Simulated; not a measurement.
**Li2In (Cmcm): convergence test of the plane-wave cutoff**

How high a cutoff does Li2In (Cmcm) need? Aim: a convergence test of the plane-wave cutoff, for Li2In (Cmcm), run from a script.

Program: an electronic-structure code through its Python package. Level of theory: DFT r2SCAN, plane waves, PAW. These are calculated values, not measurements.

### 1 The system

It takes space group Cmcm (No. 63, orthorhombic). Conventional cell: a = 4.693 Å, b = 10.060 Å, c = 4.680 Å, α = 90.00°, β = 90.00°, γ = 90.00°. Li (site symmetry m2m) is surrounded by 4 Li at 2.81 to 2.89 Å and 4 In at 2.81 to 2.90 Å. Li (site symmetry m2m) has 6 Li at 2.81 to 2.95 Å and 2 In at 2.94 Å as nearest neighbours. In (site symmetry m2m) has 6 Li at 2.81 to 2.94 Å and 2 In at 2.93 Å as nearest neighbours.

No structure file is read: the coordinates are typed or built in the script.

### 2 Script

Input file ecut_li2in.py:

```python
import warnings

import dft
import pandas as pd

warnings.simplefilter("ignore", dft.DeckWarning)

lattice = dft.Lattice.of(
    [2.34663606, -5.02984255, 0.0],
    [2.34663606, 5.02984255, 0.0],
    [0.0, 0.0, 4.67951371],
)
sites = [
    ("Li", [0.24264544, 0.75735456, 0.75]),
    ("Li", [0.75735456, 0.24264544, 0.25]),
    ("Li", [0.58945246, 0.41054754, 0.75]),
    ("Li", [0.41054754, 0.58945246, 0.25]),
    ("In", [0.91268991, 0.08731009, 0.75]),
    ("In", [0.08731009, 0.91268991, 0.25]),
]
structure = dft.Crystal(lattice=lattice)
for symbol, position in sites:
    structure = structure.atom(symbol, position)

job = (
    structure.calculation()
    .occupations("fermi_dirac", width=0.05)
    .functional("r2SCAN")
    .kpoints(6, 6, 5)
)

rows = []
for value in [300, 350, 400, 450]:
    r = job.basis(value).run().report
    rows.append((value, r["free_energy_ev"] / len(r["lattice"]["sites"]), r["n_iterations"], r["n_pw"]))

table = pd.DataFrame(rows, columns=["cutoff (eV)", "F/atom (eV)", "iterations", "plane waves"])
print(table.round(5).to_string(index=False))

for row in rows[:-1]:
    shift = 1000 * (row[1] - rows[-1][1])
    print(f"{row[0]}: {shift:+.2f} meV/atom" + ("  (within 2 meV)" if abs(shift) < 2 else ""))
```

### 3 The input behind the calls

The package turns the script's settings into the engine's input (first run):

```yaml
crystal:
  lattice:
    - [2.34663606, -5.02984255, 0.0]
    - [2.34663606, 5.02984255, 0.0]
    - [0.0, 0.0, 4.67951371]
  atoms:
    - { symbol: Li, position: [0.24264544, 0.75735456, 0.75] }
    - { symbol: Li, position: [0.75735456, 0.24264544, 0.25] }
    - { symbol: Li, position: [0.58945246, 0.41054754, 0.75] }
    - { symbol: Li, position: [0.41054754, 0.58945246, 0.25] }
    - { symbol: In, position: [0.91268991, 0.08731009, 0.75] }
    - { symbol: In, position: [0.08731009, 0.91268991, 0.25] }
basis:
  ecutwfc: 300.0
kpoints:
  mp_grid:
    grid: [6, 6, 5]
hamiltonian:
  xc: r2scan
scf:
  occupations:
    method: fermi_dirac
    width: 0.05
```

### 4 Running it

Started as:

```
$ python ecut_li2in.py
```

What it wrote:

```text
 cutoff (eV)  F/atom (eV)  iterations  plane waves
         300  -2007.68683           7         1317
         350  -2007.71308           7         1623
         400  -2007.71433           7         1981
         450  -2007.71496           7         2385
300: +28.14 meV/atom
350: +1.88 meV/atom  (within 2 meV)
400: +0.64 meV/atom  (within 2 meV)
```

It took 32 s on 1 thread of Intel Xeon Platinum 8488C (Sapphire Rapids), shared host; peak memory 0.71 GiB.

### 5 Inputs of later runs

The engine's inputs for the other runs:

Run 2, against run 1:

```diff
@@ -14 +14 @@
-  ecutwfc: 300.0
+  ecutwfc: 350.0
```

Run 3, against run 1:

```diff
@@ -14 +14 @@
-  ecutwfc: 300.0
+  ecutwfc: 400.0
```

Run 4, against run 1:

```diff
@@ -14 +14 @@
-  ecutwfc: 300.0
+  ecutwfc: 450.0
```

### 6 The engine's runs

The 4 runs, in the order started:

```csv
run,cutoff (eV),energy from run 4 (meV/atom),SCF cycles,CPU time (s)
1,300,28.14,7,5
2,350,1.88,7,7.1
3,400,0.64,7,6.6
4,450,0.00,7,12
```

Energies are free energies F = E - TS of the smeared occupations. 

### 7 Summary of results

| quantity | value |
| --- | --- |
| runs compared | 4 |
| last run but one, from the last | +0.64 meV/atom |
| within 5 meV/atom of the last run from | 350 |

In words: Runs 1, 2, 3, 4: each has a cutoff under the recommended one, so what rests on them isn't a property of the system. From cutoff 400 eV on, the energy stays within 1 meV/atom of the last run. The energy falls with every larger basis, as the variational principle has it. What to keep in mind:
- For a metal this k-point mesh is coarse: on a finer one energies can move by several to tens of meV an atom and pressures by half a GPa or more, differences at one mesh by less.
- The structure comes from a database of computed cells and needn't be a stable or known phase.
- Shifts are counted from the last row, which is itself no proven limit.
